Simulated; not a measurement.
# BGeF (singlet): one geometry, many settings

What do other methods and options give for BGeF (singlet) at this geometry, and how long do they take?

Computed with an electronic-structure code, Gaussian basis. Level: the settings change from run to run.

25 further runs of the same task are left out: 2 for a known fault of the program, 11 that didn't finish, 12 set aside as unsound or not needed. Runs told in other sessions of the task aren't counted.

### Step 1. The system

The geometry is a PBE0/def2-TZVP stationary point (not a proven minimum) of the parent state, kept for this charge and spin. No spin-orbit coupling is included. The filled d shell of Ge may be among the frozen orbitals whatever the setting's name suggests.

3 atoms, charge 0, spin multiplicity 1.

Atoms are counted from 1 here; the program's logs count them from 0.

Bond lengths: F1–B2 1.280 Å, B2–Ge3 1.971 Å. Angles: F1–B2–Ge3 180.0°.

### Step 2. CASSCF(2,2)/cc-pVDZ

in.yaml

```yaml
crystal:
  periodic: [false, false, false]
  atoms:
    - {symbol: F, position_ang: [0.000000, 0.000000, -1.510700]}
    - {symbol: B, position_ang: [0.000000, 0.000000, -0.230200]}
    - {symbol: Ge, position_ang: [0.000000, 0.000000, 1.740900]}
basis:
  gaussian: {orbitals: cc-pVDZ}
correlation: {active_space: {window: {electrons: 2, orbitals: 2}}}
scf: {lower_state_search: off}
```

On the command line:

```sh
dft run in.yaml --threads 1 --pin off --events-out ev --progress --plain --max-ram 2393MiB
```

The program printed:

```text
Functional definition: HF
  name "HF"
  cite "Fock, Z. Phys. 61, 126 (1930) doi:10.1007/BF01340294"
  parent pbe
  exchange = exact_x
  correlation = 0
these checks for a lower state are left out or cut short: stability, starts, cluster_reference, orbital_swaps, neighbouring_geometries, increment
589 factors; integrals over basis functions are off by at most 9.6e-4 eV
mean field evaluation 1: about -59847.6511 eV, gradient 2.0e1 eV
mean field evaluation 2: about -59847.7326 eV, gradient 2.0e1 eV
mean field evaluation 4: about -59848.7938 eV, gradient 2.1e0 eV
mean field evaluation 8: about -59848.8326 eV, gradient 2.9e-1 eV
mean field evaluation 16: about -59848.8339 eV, gradient 1.3e-6 eV
mean field -59848.83394261 eV, -2199.4040803943 hartree, gradient 1.3e-6 eV, S^2 0.000000; 0 other end points of the search recorded, 0 dependent functions left out
reference -59848.83394261 eV, -2199.4040803943 hartree; 23, 23 occupied and 32, 32 virtual orbitals, 589 factors
state -59849.20829885 eV, -2199.4178377321 hartree
Total energy: -59849.20829885 eV, -2199.4178377321 hartree
Checks for a lower state left out: stability, starts, cluster_reference, orbital_swaps, neighbouring_geometries, increment
```

Run time: 0.84 s. Hardware: 1 thread of Arm Neoverse V1, shared host.

From the report: 4 determinants; active occupations 1.00, 1.00.

### Step 3. HF/def2-SVP

Edit in.yaml of step 2 so:

```diff
@@ -7,4 +7,5 @@
 basis:
-  gaussian: {orbitals: cc-pVDZ}
-correlation: {active_space: {window: {electrons: 2, orbitals: 2}}}
-scf: {lower_state_search: off}
+  gaussian: {orbitals: def2-SVP}
+magnetization: {spin_polarized: false}
+hamiltonian: {xc: hf, pseudopotentials: {relativity: scalar}}
+output: {orbitals: {seedname: orbitals}}
```

Same command.

The program printed:

```text
Functional definition: HF
  name "HF"
  cite "Fock, Z. Phys. 61, 126 (1930) doi:10.1007/BF01340294"
  parent pbe
  exchange = exact_x
  correlation = 0
583 factors; integrals over basis functions are off by at most 8.6e-4 eV
mean field evaluation 1: about -60307.1835 eV, gradient 2.0e1 eV
mean field evaluation 2: about -60307.2086 eV, gradient 2.0e1 eV
mean field evaluation 4: about -60308.2632 eV, gradient 2.1e0 eV
mean field evaluation 8: about -60308.2983 eV, gradient 2.7e-1 eV
mean field evaluation 16: about -60308.2619 eV, gradient 2.9e0 eV
mean field -60308.29952103 eV, -2216.2891289642 hartree, gradient 2.5e-5 eV, S^2 0.000000; 0 other end points of the search recorded, 0 dependent functions left out
reference -60308.29952103 eV, -2216.2891289642 hartree; 23, 23 occupied and 37, 37 virtual orbitals, 583 factors
Total energy: -60308.29952103 eV, -2216.2891289642 hartree
Relativity: scalar
```

Run time: 0.45 s. Hardware: 1 thread of Arm Neoverse V1, shared host.

### Step 4. CCSD(T)/cc-pVDZ

in.yaml

```yaml
crystal:
  periodic: [false, false, false]
  atoms:
    - {symbol: F, position_ang: [0.000000, 0.000000, -1.510700]}
    - {symbol: B, position_ang: [0.000000, 0.000000, -0.230200]}
    - {symbol: Ge, position_ang: [0.000000, 0.000000, 1.740900]}
basis:
  gaussian: {orbitals: cc-pVDZ}
magnetization: {spin_polarized: false}
hamiltonian: {xc: {name: B3LYP}}
correlation: {method: ccsd_t, electrons: outside_noble_gas}
accuracy: high
output: {forces: true}
```

Same command.

The program printed, cut to the lines that bear on the results:

```text
Functional definition: B3LYP
  name "B3LYP"
  cite "Stephens, Devlin, Chabalowski & Frisch, J. Phys. Chem. 98, 11623 (1994) doi:10.1021/j100096a001"
  cite "Becke, Phys. Rev. A 38, 3098 (1988) doi:10.1103/PhysRevA.38.3098"
  cite "Lee, Yang & Parr, Phys. Rev. B 37, 785 (1988) doi:10.1103/PhysRevB.37.785"
  cite "Vosko, Wilk & Nusair, Can. J. Phys. 58, 1200 (1980) doi:10.1139/p80-159"
[...]
1046 factors; integrals over basis functions are off by at most 4.4e-9 eV
[...]
mean field -59910.14019003 eV, -2201.6570434320 hartree, gradient 3.5e-8 eV, S^2 0.000000; 2 other end points of the search recorded, 0 dependent functions left out; unrestricted orbitals would lower it
unrestricted determinant -59849.74421092 eV, -2199.4375321378 hartree, S^2 1.0133
16 core orbitals not correlated, not the lowest: weight in the atoms' cores, before any rotation towards them, 0.999 or more for the frozen orbitals, at most 0.000 for the correlated occupied ones
reference -59848.21794203 eV, -2199.3814427904 hartree; 7, 7 occupied and 32, 32 virtual orbitals, 1046 factors
second order -9.27282531 eV of doubles, -0.34712855 eV of singles
cycle   1  -9.41654614 eV  change    1.9e-1 eV  update   1.1e-1
[...]
cycle  29  -9.87449155 eV  change    1.1e-9 eV  update   1.3e-9
perturbative correction -0.35227228 eV, -0.0129457675 hartree
[...]
Total energy: -59858.44470586 eV, -2199.7572694292 hartree
Atom 0 at     0.000000     0.000000    -1.510700 Å, force    -0.000000    -0.000000    -1.407294 eV/Å
Atom 1 at     0.000000     0.000000    -0.230200 Å, force    -0.000000    -0.000000     0.563882 eV/Å
Atom 2 at     0.000000     0.000000     1.740900 Å, force     0.000000    -0.000000     0.843412 eV/Å
Dipole moment:    -0.000000    -0.000000    -0.156513 e Å
```

Wall time 13 s (1 thread of Arm Neoverse V1, shared host).

From the report: correlation -10.2268 eV; T1 0.013; largest double amplitude 0.13. The orbitals are Kohn-Sham ones, so correlation energy and T1 don't compare with those on Hartree-Fock orbitals.

### Step 5. HF/6-31G*

in.yaml

```yaml
crystal:
  periodic: [false, false, false]
  atoms:
    - {symbol: F, position_ang: [0.000000, 0.000000, -1.510700]}
    - {symbol: B, position_ang: [0.000000, 0.000000, -0.230200]}
    - {symbol: Ge, position_ang: [0.000000, 0.000000, 1.740900]}
basis:
  gaussian: {orbitals: "6-31G*"}
magnetization: {spin_polarized: true, initial_magnetization: 0}
hamiltonian: {xc: hf}
accuracy: high
scf: {lower_state_search: full}
output: {orbitals: {seedname: orbitals}}
```

The command is unchanged.

The program printed, cut to the lines that bear on the results:

```text
Functional definition: HF
  name "HF"
  cite "Fock, Z. Phys. 61, 126 (1930) doi:10.1007/BF01340294"
  parent pbe
[...]
1101 factors; integrals over basis functions are off by at most 6.3e-9 eV
[...]
mean field -59842.66663502 eV, -2199.1774360205 hartree, gradient 1.6e-8 eV, S^2 1.011052; 9 other end points of the search recorded, 0 dependent functions left out
reference -59842.66663502 eV, -2199.1774360205 hartree; 23, 23 occupied and 42, 42 virtual orbitals, 1101 factors
Total energy: -59842.66663502 eV, -2199.1774360205 hartree
```

It took 8 s on 1 thread of Arm Neoverse V1, shared host.

From the report: ⟨S²⟩ of the determinant 1.011 (pure singlet: 0.00). The determinant of HF (⟨S²⟩ 1.01) is far from a pure spin state, so its energy mixes those of several spin states; that is harmless only where they are near-degenerate.

### Step 6. CCSD on UHF/STO-3G

in.yaml

```yaml
crystal:
  periodic: [false, false, false]
  atoms:
    - {symbol: F, position_ang: [0.000000, 0.000000, -1.510700]}
    - {symbol: B, position_ang: [0.000000, 0.000000, -0.230200]}
    - {symbol: Ge, position_ang: [0.000000, 0.000000, 1.740900]}
basis:
  gaussian: {orbitals: STO-3G}
magnetization: {spin_polarized: true, initial_magnetization: 0}
correlation: {method: ccsd, electrons: valence, diis_vectors: 1}
```

The command is unchanged.

The program printed, cut to the lines that bear on the results:

```text
Functional definition: HF
  name "HF"
  cite "Fock, Z. Phys. 61, 126 (1930) doi:10.1007/BF01340294"
  parent pbe
[...]
310 factors; integrals over basis functions are off by at most 3.7e-5 eV
[...]
mean field -59159.36354216 eV, -2174.0665105176 hartree, gradient 8.5e-7 eV, S^2 1.000482; 22 other end points of the search recorded, 0 dependent functions left out
determinant -59159.36354216 eV, -2174.0665105176 hartree, with singles and doubles -59162.42896405 eV, -2174.1791626941 hartree
determinant -59158.72329924 eV, -2174.0429820241 hartree, with singles and doubles -59162.01224441 eV, -2174.1638485299 hartree
determinant -59158.49917841 eV, -2174.0347457357 hartree, with singles and doubles -59162.03503545 eV, -2174.1646860851 hartree
determinant -59156.43723817 eV, -2173.9589708292 hartree, with singles and doubles -59159.89717432 eV, -2174.0861211377 hartree
determinant -59156.05737336 eV, -2173.9450110552 hartree, with singles and doubles -59159.86178308 eV, -2174.0848205338 hartree
determinant -59159.36354216 eV, -2174.0665105176 hartree, with singles and doubles -59162.47318670 eV, -2174.1807878465 hartree
determinant -59158.72329924 eV, -2174.0429820241 hartree, with singles and doubles -59162.03877984 eV, -2174.1648236888 hartree
determinant -59158.49917841 eV, -2174.0347457357 hartree, with singles and doubles -59162.03530748 eV, -2174.1646960822 hartree
11 core orbitals not correlated: weight in the atoms' cores, before any rotation towards them, 1.000 or more for the frozen orbitals, at most 0.000 for the correlated occupied ones
reference -59159.36354216 eV, -2174.0665105176 hartree; 12, 12 occupied and 5, 5 virtual orbitals, 310 factors
second order -2.52366629 eV of doubles, -0.00000000 eV of singles
cycle   1  -3.10964349 eV  change    1.0e-6 eV  update   4.7e-6
WARN: the results are in doubt because among natural orbitals full CI differs from the method by +0.297 eV
Total energy: -59162.47318566 eV, -2174.1807878082 hartree
In doubt: among natural orbitals full CI differs from the method by +0.297 eV
```

Run time: 4.5 s. Hardware: 1 thread of Arm Neoverse V1, shared host.

From the report: ⟨S²⟩ of the determinant 1.000 (pure singlet: 0.00); correlation -3.1096 eV; T1 0.018; largest double amplitude 0.28. The determinant of CCSD (⟨S²⟩ 1.00) is far from a pure spin state, so its energy mixes those of several spin states; that is harmless only where they are near-degenerate. The program marks this result as in doubt; its last lines say why.

### Step 7. CCSDT/STO-3G

Edit in.yaml of step 6 so:

```diff
@@ -8,3 +8,5 @@
   gaussian: {orbitals: STO-3G}
-magnetization: {spin_polarized: true, initial_magnetization: 0}
-correlation: {method: ccsd, electrons: valence, diis_vectors: 1}
+magnetization: {spin_polarized: false}
+hamiltonian: {xc: {name: PBE}}
+correlation: {method: ccsdt, electrons: valence, diis_vectors: 12}
+scf: {lower_state_search: light}
```

Launched as before.

The program printed, cut to the lines that bear on the results:

```text
Functional definition: PBE
  name "PBE"
  cite "Perdew, Burke & Ernzerhof, Phys. Rev. Lett. 77, 3865 (1996) doi:10.1103/PhysRevLett.77.3865"
  parent pbe
[...]
383 factors; integrals over basis functions are off by at most 5.4e-8 eV
[...]
mean field -59194.49196479 eV, -2175.3574562384 hartree, gradient 1.1e-6 eV, S^2 0.000000; 9 other end points of the search recorded, 0 dependent functions left out; unrestricted orbitals would lower it
unrestricted determinant -59159.36370105 eV, -2174.0665163566 hartree, S^2 1.0005
11 core orbitals not correlated: weight in the atoms' cores, before any rotation towards them, 0.999 or more for the frozen orbitals, at most 0.000 for the correlated occupied ones
reference -59155.78069271 eV, -2173.9348432287 hartree; 12, 12 occupied and 5, 5 virtual orbitals, 383 factors
second order -4.24712754 eV of doubles, -2.28651982 eV of singles
cycle   1  -4.52985083 eV  change     1.7e0 eV  update   2.6e-1
[...]
cycle  27  -6.41083598 eV  change   -9.0e-7 eV  update   2.0e-6
Total energy: -59162.19152869 eV, -2174.1704371056 hartree
```

It took 4.5 s on 1 thread of Arm Neoverse V1, shared host.

From the report: correlation -6.4108 eV; T1 0.063; largest double amplitude 0.38. The orbitals are Kohn-Sham ones, so correlation energy and T1 don't compare with those on Hartree-Fock orbitals.

### Step 8. All runs side by side

 † marks a result that the program doubts.

| level | correlated | functions | energy (eV) | time |
| --- | --- | --- | --- | --- |
| CASSCF(2,2)/cc-pVDZ |  | 55 | -59849.2083 | 0.84 s |
| HF/def2-SVP (relativity set) |  | 60 | -60308.2995 | 0.45 s |
| CCSD(T)/cc-pVDZ (on B3LYP orbitals) | outside noble gas | 55 | -59858.4447 | 13 s |
| HF/6-31G* |  | 65 | -59842.6666 | 8 s |
| CCSD on UHF/STO-3G † | valence | 28 | -59162.4732 | 4.5 s |
| CCSDT/STO-3G (on PBE orbitals) | valence | 28 | -59162.1915 | 4.5 s |

### Step 9. Results

```
quantity                                      value
    runs                                          6
quickest       HF/def2-SVP (relativity set), 0.45 s
 slowest  CCSD(T)/cc-pVDZ (on B3LYP orbitals), 13 s
```

**Reading.** Total energies in different bases, with other cores or another treatment of relativity can't be set against each other. «valence» and «outside noble gas» are the program's key words; the logs give how many orbitals each freezes, and for Ga to Kr the 3d shell needn't follow the word's plain sense. CCSD(T)/cc-pVDZ (on B3LYP orbitals) took 29 times as long as HF/def2-SVP (relativity set); the jobs differ in more than the method.
